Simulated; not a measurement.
# CsO2: response to uniaxial strain along a, part 3 of 4

How does CsO2 answer uniaxial strain along a between -2 and +2 %? At each strain the lengths of b and c and the atoms relax, the angles are held, within the symmetry that is left.

DFT PBEsol, scalar-relativistic, plane waves, PAW. Earlier steps stand in the parts before.

## Step 5: The cell strained by -2.0 %

input.yaml

```yaml
crystal:
  lattice:
    - [4.2365505786, 0.0, 0.0]
    - [0.0, 4.3446258485, 0.0]
    - [0.0, 0.0, 7.2113496103]
  atoms:
    - { symbol: Cs, position: [0.0, 0.0, 0.0] }
    - { symbol: Cs, position: [0.5, 0.5, 0.5] }
    - { symbol: O, position: [0.0, 0.0, 0.4075044289], spin: 0.34 }
    - { symbol: O, position: [0.5, 0.5, 0.0924955711], spin: 0.34 }
    - { symbol: O, position: [0.5, 0.5, 0.9075044289], spin: 0.34 }
    - { symbol: O, position: [0.0, 0.0, 0.5924955711], spin: 0.34 }
basis:
  ecutwfc: 420
kpoints:
  mp_grid: { grid: [8, 8, 6] }
hamiltonian:
  xc: pbesol
scf:
  occupations: { method: gaussian, width: 0.1 }
output:
  forces: true
  stress: true
  eigenvalues: true
  populations: true
magnetization:
  spin_polarized: true
relax:
  adjacent_minimum: "off"
  f_tol: 0.008
  max_steps: 40
  cell: { stress_tol: 0.015, fix: [a, angles] }
```

Run with:

```console
> dft run input.yaml --threads 1 --pin off --max-ram 2560MiB --backend cpu --events-out ev --progress --plain --runs-dir out
```

What it wrote:

```text
Warning: RAYON_NUM_THREADS=1 ignored (pool sized by the plan → 1); use --threads N
[... 7 set-up lines as earlier in the session ...]
Crystal: 6 atoms, lattice volume = 132.734 Å³
Basis set: ecut = 420 eV, 2557 PW (Γ), exchange–correlation on 60×60×100 points (8 copies of the dense FFT grid, shifted against one another)
Bands: 28, of which v1, the nominal top of the filled ones, is band 21 counted from 1 (20 counted from 0)
[... 2 set-up lines as earlier in the session ...]
Magnetic group: BNS 71.533 (UNI 631), of the structure as read, at distance tolerance 5.1e-5 Å
k-points: 100 of 384
[... 8 set-up lines as earlier in the session ...]
Starting moments: Σ|m| = 1.36 μB on 4 of 6 sites
[... 2 set-up lines as earlier in the session ...]
SCF iter   1: F=—  HF=-13415.349553 eV  |F-HF|=—  |Δ(HF+E_count)|=         —  Δρ=5.48e-2 (↑5.24e-2 ↓5.48e-2)  dr2=1.75e1  dr2_m=1.89e-1  M=1.788 μB ∫|m|=1.806 μB  β_m=1.00  ethr=3.10e-3  ⟨swp⟩=7.3  Hψ=29306  notcnv=0
preconditioner: auto → Kerker (q_TF=auto, 2.252 Å⁻¹)  [metal: Δε(μ)=0.001 eV  Ē_g=10.715 eV  σ=0.100 eV  W_gap=0.00  n_scr=28 (ndim 8)  ℏωp=18.8 eV  f_vac=0.000  D(μ)=5.14/eV (n_scr^D=38)]
spin=Collinear: Kerker preconditioning applied to the charge; magnetization (m = ρ↑ − ρ↓) channel mixes plain (no charge-response kernel on spin).
SCF iter   2: F=—  HF=-13412.071322 eV  |F-HF|=—  |Δ(HF+E_count)|=    3.28e0  Δρ=3.05e-2 (↑2.73e-2 ↓3.05e-2)  dr2=5.43e0  dr2_m=4.14e-2  M=2.000 μB ∫|m|=2.057 μB  β_m=1.00  ethr=3.10e-3  ⟨swp⟩=3.0  Hψ=12723  notcnv=0  defer=376
SCF iter   3: F=—  HF=-13410.548263 eV  |F-HF|=—  |Δ(HF+E_count)|=    1.52e0  Δρ=1.47e-2 (↑1.47e-2 ↓1.28e-2)  dr2=9.14e-1  dr2_m=4.48e-3  M=2.000 μB ∫|m|=2.069 μB  β_m=1.00  ethr=3.10e-3  ⟨swp⟩=4.8  Hψ=12196  notcnv=0  defer=378
SCF iter   4: F=—  HF=-13410.218451 eV  |F-HF|=—  |Δ(HF+E_count)|=   3.30e-1  Δρ=7.16e-3 (↑7.16e-3 ↓6.07e-3)  dr2=1.59e-1  dr2_m=5.70e-4  M=2.000 μB ∫|m|=2.067 μB  β_m=1.00  ethr=2.18e-3  ⟨swp⟩=4.6  Hψ=13431  notcnv=0  defer=370
SCF iter   5: F=—  HF=-13410.202931 eV  |F-HF|=—  |Δ(HF+E_count)|=   1.55e-2  Δρ=2.94e-3 (↑2.94e-3 ↓2.92e-3)  dr2=4.12e-2  dr2_m=5.79e-5  M=2.000 μB ∫|m|=2.073 μB  β_m=0.30  ethr=3.79e-4  ⟨swp⟩=3.6  Hψ=11619  notcnv=0  defer=371
Mixer restart at iter 5: flushing history
spin-set hold released at iteration 5 (site moments contracting): the magnetisation degrees of freedom join the quasi-Newton model from the next iteration; the mixer history was flushed
SCF iter   6: F=—  HF=-13410.211099 eV  |F-HF|=—  |Δ(HF+E_count)|=   8.17e-3  Δρ=2.10e-3 (↑2.07e-3 ↓2.10e-3)  dr2=2.52e-2  dr2_m=5.44e-5  M=2.000 μB ∫|m|=2.075 μB  β_m=0.65  ethr=9.81e-5  ⟨swp⟩=1.3  Hψ=5373  notcnv=0  defer=369
SCF iter   7: F=—  HF=-13410.223089 eV  |F-HF|=—  |Δ(HF+E_count)|=   1.20e-2  Δρ=5.36e-4 (↑5.32e-4 ↓5.36e-4)  dr2=2.64e-3  dr2_m=2.54e-5  M=2.000 μB ∫|m|=2.081 μB  β_m=0.77  ethr=6.01e-5  ⟨swp⟩=2.9  Hψ=9743  notcnv=0  defer=369
SCF iter   8: F=—  HF=-13410.224288 eV  |F-HF|=—  |Δ(HF+E_count)|=   1.20e-3  Δρ=2.04e-4 (↑1.95e-4 ↓2.04e-4)  dr2=2.76e-4  dr2_m=3.60e-7  M=2.000 μB ∫|m|=2.082 μB  β_m=0.89  ethr=6.28e-6  ⟨swp⟩=2.1  Hψ=8542  notcnv=0  defer=369
SCF iter   9: F=—  HF=-13410.224641 eV  |F-HF|=—  |Δ(HF+E_count)|=   3.54e-4  Δρ=6.74e-5 (↑6.04e-5 ↓6.74e-5)  dr2=2.73e-5  dr2_m=1.63e-6  M=2.000 μB ∫|m|=2.081 μB  β_m=0.94  ethr=6.57e-7  ⟨swp⟩=2.0  Hψ=9124  notcnv=0  defer=369
SCF iter  10: F=—  HF=-13410.224506 eV  |F-HF|=—  |Δ(HF+E_count)|=   1.36e-4  Δρ=2.55e-5 (↑1.68e-5 ↓2.55e-5)  dr2=3.27e-6  dr2_m=1.55e-7  M=2.000 μB ∫|m|=2.081 μB  β_m=0.97  ethr=6.50e-8  ⟨swp⟩=2.1  Hψ=8952  notcnv=0  defer=369
SCF iter  11: F=—  HF=-13410.224510 eV  |F-HF|=—  |Δ(HF+E_count)|=   4.84e-6  Δρ=7.49e-6 (↑4.33e-6 ↓7.49e-6)  dr2=7.10e-8  dr2_m=2.84e-8  M=2.000 μB ∫|m|=2.081 μB  β_m=0.99  ethr=2.38e-10  ⟨swp⟩=12.2  Hψ=37815  notcnv=0
iter 12 did not close the SCF: its close was put off until two iterations running show no level that it waits for move by more than its bar (scf_convergence_deferred on its scf_iter line)
SCF iter  12: F=-13410.224510 eV  HF=-13410.224510 eV  |F-HF|=2.09e-9  |Δ(HF+E_count)|=   7.25e-8  Δρ=1.43e-6 (↑8.05e-7 ↓1.43e-6)  dr2=6.77e-9  dr2_m=6.40e-10  M=2.000 μB ∫|m|=2.081 μB  β_m=0.99  ethr=1.69e-10  ⟨swp⟩=4.4  Hψ=18739  notcnv=0
SCF iter  13: F=-13410.224510 eV  HF=-13410.224510 eV  |F-HF|=5.24e-10  |Δ(HF+E_count)|=   2.47e-9  Δρ=3.29e-7 (↑3.29e-7 ↓3.03e-7)  dr2=7.91e-10  dr2_m=3.72e-11  M=2.000 μB ∫|m|=2.081 μB  ethr=1.61e-11  ⟨swp⟩=1.1  Hψ=15379  notcnv=0
SCF 1 converged in 13 iterations: F = -13410.224510 eV  dr2 = 7.91e-10
relax step   1: F+E_penalty+E_count = -13410.22451043 eV  Δ(F+E_penalty+E_count) = +0.000e0 eV  max|allowed force component| = 2.753e-1 eV/Å  Δτ_max = 0.0000 Å  P = -0.069 GPa  Ω = 132.734 Å³  fix = [a, alpha, beta, gamma]  reactions: a +0.434 GPa  (13 SCF iters, dr2 threshold 1.00e-7 eV, accepted)
Crystal: 6 atoms, lattice volume = 133.513 Å³
Basis set: ecut = 420 eV, 2589 PW (Γ), exchange–correlation on 60×60×100 points (8 copies of the dense FFT grid, shifted against one another)
[... 1 set-up line as earlier in the session ...]
Starting moments: Σ|m| = 1.36 μB on 4 of 6 sites; this step starts from the density that it was given
[... 1 set-up line as earlier in the session ...]
iter 1 solved again at ethr=1.86e-6 eV; its pass at ethr=3.10e-3 eV (dr2=7.83e-4 eV) is discarded
SCF iter   1: F=—  HF=-13410.225080 eV  |F-HF|=—  |Δ(HF+E_count)|=         —  Δρ=5.20e-4 (↑5.20e-4 ↓5.17e-4)  dr2=8.45e-4  dr2_m=5.90e-5  M=2.000 μB ∫|m|=2.081 μB  β_m=0.30  ethr=1.86e-6  ⟨swp⟩=2.4  Hψ=32167  notcnv=0
preconditioner: auto → Kerker (q_TF=auto, 2.250 Å⁻¹)  [metal: Δε(μ)=0.004 eV  Ē_g=11.422 eV  σ=0.100 eV  W_gap=0.02  n_scr=28 (ndim 8)  ℏωp=18.7 eV  f_vac=0.064  D(μ)=6.90/eV (n_scr^D=62)]
spin=Collinear: Kerker preconditioning applied to the charge; magnetization (m = ρ↑ − ρ↓) channel mixes plain (no charge-response kernel on spin).
SCF iter   2: F=—  HF=-13410.224927 eV  |F-HF|=—  |Δ(HF+E_count)|=   1.53e-4  Δρ=3.47e-4 (↑3.16e-4 ↓3.47e-4)  dr2=3.32e-4  dr2_m=3.55e-5  M=2.000 μB ∫|m|=2.082 μB  β_m=0.53  ethr=1.86e-6  ⟨swp⟩=1.3  Hψ=6108  notcnv=0
SCF iter   3: F=—  HF=-13410.224861 eV  |F-HF|=—  |Δ(HF+E_count)|=   6.57e-5  Δρ=1.37e-4 (↑9.00e-5 ↓1.37e-4)  dr2=4.50e-5  dr2_m=6.06e-6  M=2.000 μB ∫|m|=2.082 μB  β_m=0.76  ethr=7.92e-7  ⟨swp⟩=2.3  Hψ=8982  notcnv=0
SCF iter   4: F=—  HF=-13410.224854 eV  |F-HF|=—  |Δ(HF+E_count)|=   7.31e-6  Δρ=3.79e-5 (↑3.79e-5 ↓3.01e-5)  dr2=5.76e-6  dr2_m=1.03e-7  M=2.000 μB ∫|m|=2.081 μB  β_m=0.88  ethr=1.07e-7  ⟨swp⟩=2.3  Hψ=9650  notcnv=0
SCF iter   5: F=—  HF=-13410.224854 eV  |F-HF|=—  |Δ(HF+E_count)|=   8.16e-7  Δρ=2.51e-5 (↑1.57e-5 ↓2.51e-5)  dr2=1.30e-6  dr2_m=1.37e-7  M=2.000 μB ∫|m|=2.081 μB  β_m=0.94  ethr=1.37e-8  ⟨swp⟩=2.0  Hψ=9815  notcnv=0
iter 6 did not close the SCF: its close was put off for a magnetic moment that had not settled (scf_convergence_deferred on its scf_iter line)
SCF iter   6: F=-13410.224855 eV  HF=-13410.224855 eV  |F-HF|=1.39e-7  |Δ(HF+E_count)|=   5.17e-7  Δρ=1.15e-5 (↑4.74e-6 ↓1.15e-5)  dr2=1.94e-7  dr2_m=4.06e-8  M=2.000 μB ∫|m|=2.081 μB  β_m=0.97  ethr=1.43e-9  ⟨swp⟩=5.6  Hψ=21131  notcnv=0
iter 7 did not close the SCF: its close was put off until two iterations running show no level that it waits for move by more than its bar (scf_convergence_deferred on its scf_iter line)
SCF iter   7: F=-13410.224855 eV  HF=-13410.224855 eV  |F-HF|=4.66e-9  |Δ(HF+E_count)|=   2.06e-7  Δρ=2.65e-6 (↑9.38e-7 ↓2.65e-6)  dr2=7.76e-9  dr2_m=2.29e-9  M=2.000 μB ∫|m|=2.081 μB  β_m=0.99  ethr=4.61e-10  ⟨swp⟩=1.5  Hψ=16155  notcnv=0
SCF iter   8: F=-13410.224855 eV  HF=-13410.224855 eV  |F-HF|=5.35e-10  |Δ(HF+E_count)|=   6.36e-9  Δρ=3.90e-7 (↑2.77e-7 ↓3.90e-7)  dr2=6.40e-10  dr2_m=3.13e-11  M=2.000 μB ∫|m|=2.081 μB  ethr=1.85e-11  ⟨swp⟩=1.0  Hψ=15699  notcnv=0
SCF 2 converged in 8 iterations: F = -13410.224855 eV  dr2 = 6.40e-10
relax step   2: F+E_penalty+E_count = -13410.22485512 eV  Δ(F+E_penalty+E_count) = -3.447e-4 eV  max|allowed force component| = 1.252e-1 eV/Å  Δτ_max = 0.0012 Å  P = -0.086 GPa  Ω = 133.513 Å³  energy of the carried Pulay correction = -2.010e-3 eV  fix = [a, alpha, beta, gamma]  reactions: a +0.229 GPa  (8 SCF iters, dr2 threshold 6.00e-7 eV, accepted)
Crystal: 6 atoms, lattice volume = 133.254 Å³
iter 1 solved again at ethr=3.93e-7 eV; its pass at ethr=3.10e-3 eV (dr2=1.65e-4 eV) is discarded
SCF iter   1: F=—  HF=-13410.226038 eV  |F-HF|=—  |Δ(HF+E_count)|=         —  Δρ=2.27e-4 (↑2.27e-4 ↓1.74e-4)  dr2=1.71e-4  dr2_m=2.71e-6  M=2.000 μB ∫|m|=2.081 μB  β_m=0.30  ethr=3.93e-7  ⟨swp⟩=2.4  Hψ=28374  notcnv=0
preconditioner: auto → Kerker (q_TF=auto, 2.251 Å⁻¹)  [metal: Δε(μ)=0.004 eV  Ē_g=11.435 eV  σ=0.100 eV  W_gap=0.02  n_scr=28 (ndim 8)  ℏωp=18.8 eV  f_vac=0.063  D(μ)=6.81/eV (n_scr^D=62)]
spin=Collinear: Kerker preconditioning applied to the charge; magnetization (m = ρ↑ − ρ↓) channel mixes plain (no charge-response kernel on spin).
SCF iter   2: F=—  HF=-13410.226005 eV  |F-HF|=—  |Δ(HF+E_count)|=   3.26e-5  Δρ=1.48e-4 (↑1.48e-4 ↓1.13e-4)  dr2=8.97e-5  dr2_m=1.39e-6  M=2.000 μB ∫|m|=2.081 μB  β_m=0.61  ethr=3.93e-7  ⟨swp⟩=1.0  Hψ=5600  notcnv=0
SCF iter   3: F=—  HF=-13410.225970 eV  |F-HF|=—  |Δ(HF+E_count)|=   3.48e-5  Δρ=3.30e-5 (↑3.30e-5 ↓2.88e-5)  dr2=8.36e-6  dr2_m=3.10e-8  M=2.000 μB ∫|m|=2.082 μB  β_m=0.72  ethr=2.14e-7  ⟨swp⟩=2.1  Hψ=8648  notcnv=0
SCF iter   4: F=—  HF=-13410.225968 eV  |F-HF|=—  |Δ(HF+E_count)|=   1.86e-6  Δρ=1.41e-5 (↑1.41e-5 ↓1.24e-5)  dr2=1.09e-6  dr2_m=7.39e-9  M=2.000 μB ∫|m|=2.082 μB  β_m=0.86  ethr=1.99e-8  ⟨swp⟩=2.3  Hψ=9068  notcnv=0
SCF iter   5: F=-13410.225969 eV  HF=-13410.225969 eV  |F-HF|=1.13e-7  |Δ(HF+E_count)|=   4.65e-7  Δρ=3.25e-6 (↑3.25e-6 ↓3.18e-6)  dr2=6.93e-8  dr2_m=2.94e-10  M=2.000 μB ∫|m|=2.082 μB  ethr=1.43e-9  ⟨swp⟩=5.5  Hψ=20797  notcnv=0
SCF 3 converged in 5 iterations: F = -13410.225969 eV  dr2 = 6.93e-8
relax step   3: F+E_penalty+E_count = -13410.22596891 eV  Δ(F+E_penalty+E_count) = -1.114e-3 eV  max|allowed force component| = 1.154e-3 eV/Å  Δτ_max = 0.0003 Å  P = +0.087 GPa  Ω = 133.254 Å³  energy of the carried Pulay correction = -1.342e-3 eV  fix = [a, alpha, beta, gamma]  reactions: a +0.241 GPa  (5 SCF iters, dr2 threshold 6.00e-7 eV, accepted)
[... 10 lines left out ...]
relax step   4: F+E_penalty+E_count = -13410.22585497 eV  Δ(F+E_penalty+E_count) = +1.139e-4 eV  max|allowed force component| = 5.614e-4 eV/Å  Δτ_max = 0.0003 Å  P = +0.079 GPa  Ω = 133.299 Å³  energy of the carried Pulay correction = -1.460e-3 eV  fix = [a, alpha, beta, gamma]  reactions: a +0.240 GPa  (5 SCF iters, dr2 threshold 1.06e-9 eV, accepted)
[... 14 lines left out ...]
relax step   5: F+E_penalty+E_count = -13410.22826329 eV  Δ(F+E_penalty+E_count) = -2.408e-3 eV  max|allowed force component| = 4.339e-4 eV/Å  Δτ_max = 0.0000 Å  P = +0.107 GPa  Ω = 133.299 Å³  fix = [a, alpha, beta, gamma]  reactions: a +0.316 GPa  stress off target by 1.32e-1 GPa on what of the cell is left free  SCF on the basis re-selected at this cell (its energy is not comparable with the rows above)  (9 SCF iters)
[... 13 lines left out ...]
relax step   6: F+E_penalty+E_count = -13410.22779181 eV  Δ(F+E_penalty+E_count) = +4.715e-4 eV  max|allowed force component| = 8.107e-4 eV/Å  Δτ_max = 0.0015 Å  P = +0.086 GPa  Ω = 133.430 Å³  energy of the carried Pulay correction = -7.949e-4 eV  fix = [a, alpha, beta, gamma]  reactions: a +0.240 GPa  (6 SCF iters, dr2 threshold 4.38e-8 eV, accepted)
[... 14 lines left out ...]
relax step   7: F+E_penalty+E_count = -13410.22868344 eV  Δ(F+E_penalty+E_count) = -8.916e-4 eV  max|allowed force component| = 9.689e-4 eV/Å  Δτ_max = 0.0000 Å  P = +0.092 GPa  Ω = 133.430 Å³  fix = [a, alpha, beta, gamma]  reactions: a +0.241 GPa  stress off target by 3.16e-2 GPa on what of the cell is left free  SCF on the basis re-selected at this cell (its energy is not comparable with the rows above)  (9 SCF iters)
[... 12 lines left out ...]
relax step   8: F+E_penalty+E_count = -13410.22841448 eV  Δ(F+E_penalty+E_count) = +2.690e-4 eV  max|allowed force component| = 1.166e-4 eV/Å  Δτ_max = 0.0001 Å  P = +0.076 GPa  Ω = 133.518 Å³  energy of the carried Pulay correction = -2.795e-4 eV  fix = [a, alpha, beta, gamma]  reactions: a +0.223 GPa  (6 SCF iters, dr2 threshold 2.49e-9 eV, accepted)
iter 1 solved again at ethr=2.42e-7 eV; its pass at ethr=3.10e-3 eV (dr2=1.01e-4 eV) is discarded
SCF iter   1: F=—  HF=-13410.228641 eV  |F-HF|=—  |Δ(HF+E_count)|=         —  Δρ=1.10e-5 (↑1.10e-5 ↓7.22e-6)  dr2=1.45e-8  dr2_m=4.80e-9  M=2.000 μB ∫|m|=2.082 μB  β_m=0.30  ethr=2.42e-7  ⟨swp⟩=3.2  Hψ=42578  notcnv=0
eigensolver tolerance schedule: the retry pair's looser diagonalisation over-reported the residual by 6990.04 of it (diagonalisation noise at 1.20 of the residual, at the tolerance the schedule requests for it); recorded, not acted on — ethr = c·dr2/N_el stays at c = 1.0e-1
spin=Collinear: Kerker preconditioning applied to the charge; magnetization (m = ρ↑ − ρ↓) channel mixes plain (no charge-response kernel on spin).
SCF iter   2: F=—  HF=-13410.228648 eV  |F-HF|=—  |Δ(HF+E_count)|=   6.25e-6  Δρ=7.71e-6 (↑7.71e-6 ↓5.14e-6)  dr2=6.46e-9  dr2_m=2.91e-9  M=2.000 μB ∫|m|=2.082 μB  β_m=0.61  ethr=3.46e-11  ⟨swp⟩=2.8  Hψ=10672  notcnv=0
SCF iter   3: F=—  HF=-13410.228654 eV  |F-HF|=—  |Δ(HF+E_count)|=   5.83e-6  Δρ=1.70e-6 (↑9.87e-7 ↓1.70e-6)  dr2=1.11e-9  dr2_m=9.35e-10  M=2.000 μB ∫|m|=2.082 μB  β_m=0.81  ethr=1.54e-11  ⟨swp⟩=2.4  Hψ=9305  notcnv=0
SCF iter   4: F=—  HF=-13410.228654 eV  |F-HF|=—  |Δ(HF+E_count)|=   8.96e-8  Δρ=9.68e-7 (↑1.68e-7 ↓9.68e-7)  dr2=4.93e-10  dr2_m=3.37e-10  M=2.000 μB ∫|m|=2.082 μB  β_m=0.90  ethr=2.65e-12  ⟨swp⟩=2.1  Hψ=9161  notcnv=0
SCF iter   5: F=—  HF=-13410.228655 eV  |F-HF|=—  |Δ(HF+E_count)|=   1.28e-6  Δρ=1.67e-7 (↑9.19e-8 ↓1.67e-7)  dr2=6.89e-11  dr2_m=6.98e-12  M=2.000 μB ∫|m|=2.082 μB  β_m=0.95  ethr=1.17e-12  ⟨swp⟩=2.0  Hψ=9953  notcnv=0
SCF iter   6: F=—  HF=-13410.228655 eV  |F-HF|=—  |Δ(HF+E_count)|=  5.64e-11  Δρ=4.57e-8 (↑2.98e-8 ↓4.57e-8)  dr2=1.01e-11  dr2_m=3.45e-13  M=2.000 μB ∫|m|=2.082 μB  β_m=0.98  ethr=1.00e-12  ⟨swp⟩=1.2  Hψ=5924  notcnv=0
SCF iter   7: F=-13410.228655 eV  HF=-13410.228655 eV  |F-HF|=0.00e0  |Δ(HF+E_count)|=  1.27e-11  Δρ=1.65e-8 (↑1.25e-8 ↓1.65e-8)  dr2=7.91e-13  dr2_m=3.00e-14  M=2.000 μB ∫|m|=2.082 μB  ethr=1.00e-12  ⟨swp⟩=4.9  Hψ=21068  notcnv=0
SCF 9 converged in 7 iterations: F = -13410.228655 eV  dr2 = 7.91e-13
relax step   9: F+E_penalty+E_count = -13410.22865493 eV  Δ(F+E_penalty+E_count) = -2.404e-4 eV  max|allowed force component| = 1.089e-4 eV/Å  Δτ_max = 0.0000 Å  P = +0.077 GPa  Ω = 133.518 Å³  fix = [a, alpha, beta, gamma]  reactions: a +0.222 GPa  stress off target by 6.38e-3 GPa on what of the cell is left free  SCF on the basis re-selected at this cell (its energy is not comparable with the rows above)  (7 SCF iters)
basis re-selected at this cell: Δ(F+E_penalty+E_count) = -2.404e-4 eV, ΔP = +0.001 GPa vs the last step (what re-selecting the basis moved, of the pressure what is left beyond the Pulay correction that the steps carried, after the strain that the cell walked since its last selection, with what the two solves' SCF thresholds leave and, on support functions, any second-order correction that the steps lacked; it is no measure of the basis error at this ecutwfc). This SCF's stress stands 6.38e-3 GPa from its target on what of the cell is left free (relax.cell.stress_tol is 1.50e-2 GPa) and its largest allowed force component is 1.09e-4 eV/Å (relax.f_tol is 8.00e-3 eV/Å): within both
SCF converged after 7 iterations
Magnetization: 2.0000 μB (22.0000 up, 20.0000 down)
Absolute magnetization: 2.0825 μB (∫|ρ↑−ρ↓|, with the PAW one-centre terms)
Spin contamination: 0.0095 ħ² per cell (⟨S²⟩ above its minimum at these occupations)
Per-site moments (μB) at R_I (Å): [(-0.0019170478861211533, 1.2060000517972378), (-0.0019170478861211561, 1.2060000517972376), (0.31219163232075353, 0.5473443521928026), (0.3121916323207539, 0.547344352192803), (0.3121916323207539, 0.547344352192803), (0.31219163232075353, 0.5473443521928026)]
Free energy (F): -13410.228655 eV
Harris-Foulkes:  -13410.228655 eV  (|F-HF|=0.00e0)
Internal energy: -13410.194705 eV  (E = F + TS)
E sigma→0 (E₀):  -13410.211680 eV
Entropy (-TS):   -0.033950 eV (-5.658 meV/atom)
Fermi energy:    4.989112 eV
--- Per-component energies (eV) ---
  E_band       = -195.399670
  E_kinetic    = 975.908919
  E_local      = -2321.545471  (includes V_loc(G=0)·N_el)
  E_nonlocal   = 257.716116
  E_hartree    = 848.639787
  E_xc         = -633.966626
  E_vxc        = -622.216470  (∫ρ·V_xc dr)
  E_paw        = -10573.283435  (= ΣΔE_a)
  E_vpaw       = -182.551555  (= ΣTr[D̂ρ^β])
  E_aug_tail   = 0.009233  (compensation charges beyond the density's cutoff)
  E_ewald      = -1964.102700
  E_core_change = 0.429472  (= ΣΔE_core)
  E_smearing   = -0.033950  (= −TS)
  E_closure    = 0.000000  (closes the sum)
  Σ components = -13410.228655   (vs F -13410.228655, Δ=0.00e0)
--- Forces (eV/Å), atoms counted from 1 ---
  atom   1  Cs    -0.00000000     0.00000000     0.00000000
  atom   2  Cs     0.00000000     0.00000000    -0.00000000
  atom   3  O      0.00000000     0.00000000    -0.00010887
  atom   4  O     -0.00000000     0.00000000     0.00010887
  atom   5  O      0.00000000     0.00000000    -0.00010887
  atom   6  O     -0.00000000     0.00000000     0.00010887
  max |Σ_I F_I| component: 2.71e-20 eV/Å
--- Stress (GPa, compression-positive) ---
        0.222295       0.000000       0.000000
        0.000000       0.006383       0.000000
        0.000000       0.000000       0.001735
  P = ⅓ Tr σ = 0.0768 GPa (0.768 kbar)
--- Band table (eV; the first three rows and the last of 200) ---
  k-point 0 ↑: bands = ["-19.1625", "-19.1024", "-15.8377", "-15.8315", "-9.9637", "-9.7134", "-3.2388", "-3.1072", "-2.8823", "-2.7658", "-2.6496", "-2.4751", "-2.2573", "-1.9742", "-0.6235", "-0.5168", "-0.4111", "-0.3054", "3.7288", "3.7512", "4.1968", "4.2394", "8.4304", "8.6745", "9.7443", "10.4442", "10.8492", "11.8914"]
  k-point 1 ↑: bands = ["-19.1581", "-19.1060", "-15.8401", "-15.8346", "-9.9308", "-9.7126", "-3.2167", "-3.0858", "-2.9728", "-2.9633", "-2.9080", "-2.7904", "-1.7285", "-1.6257", "-0.6108", "-0.5040", "-0.4266", "-0.3210", "3.7717", "3.7893", "4.1756", "4.2143", "8.4908", "8.7154", "9.6067", "10.2225", "10.5824", "10.9561"]
  k-point 2 ↑: bands = ["-19.1462", "-19.1161", "-15.8445", "-15.8412", "-9.8514", "-9.7238", "-3.3672", "-3.3510", "-3.1550", "-3.0266", "-2.9770", "-2.8561", "-1.2361", "-1.1994", "-0.5751", "-0.4689", "-0.4682", "-0.3625", "3.8825", "3.8878", "4.1104", "4.1386", "8.6669", "8.8431", "9.2954", "9.6388", "10.2537", "10.3250"]
  k-point 99 ↓: bands = ["-18.4511", "-18.4511", "-15.8264", "-15.8264", "-8.8915", "-8.8915", "-3.6005", "-3.6005", "-3.5057", "-3.5057", "-3.2954", "-3.2954", "-0.6786", "-0.6786", "0.4946", "0.4946", "0.5191", "0.5191", "4.7044", "4.7044", "4.7123", "4.7123", "10.5311", "10.5311", "10.8658", "10.8658", "11.0537", "11.0537"]
--- Relaxed structure (6 steps of the walk, 6 accepted, 3 SCFs on fresh bases) ---
  F+E_penalty+E_count = -13410.22865493 eV   max|allowed force component| = 1.089e-4 eV/Å   (the final SCF, on the basis selected at the relaxed cell)
  cell:  # Å, volume = 133.5179 Å³
    - [4.2365505786, 4.152246391872672e-112, 1.2824723064349664e-81]
    - [4.258171044763571e-112, 4.392944060919904, 6.74426839007968e-114]
    - [2.182992034592096e-81, 1.1194353420180299e-113, 7.1741683776661285]
  atoms:
    - { symbol: Cs, position: [-1.9326359577260606e-35, -9.199136892709985e-37, 3.1322216340548372e-21] }
    - { symbol: Cs, position: [0.5, 0.5, 0.5] }
    - { symbol: O, position: [-1.7267160368366547e-21, -1.8850113744561907e-34, 0.40752270302255306] }
    - { symbol: O, position: [0.5, 0.5, 0.09247729697744705] }
    - { symbol: O, position: [0.5, 0.5, 0.907522703022553] }
    - { symbol: O, position: [1.7267160368366833e-21, 1.8812234945591923e-34, 0.592477296977447] }
--- Löwdin populations: 6 sites ---
  site symbol       q [e]    m [muB]
     0     Cs      8.1307    -0.0034
     1     Cs      8.1307    -0.0034
     2      O      6.3525     0.5095
     3      O      6.3525     0.5095
     4      O      6.3525     0.5095
     5      O      6.3525     0.5095
  spilling = 0.007821 (of n_electrons = 42.000000)
```

Run time: 6.5 min. Hardware: 1 thread of Arm Neoverse V2, shared host.


(Continued in part 4 of 4.)
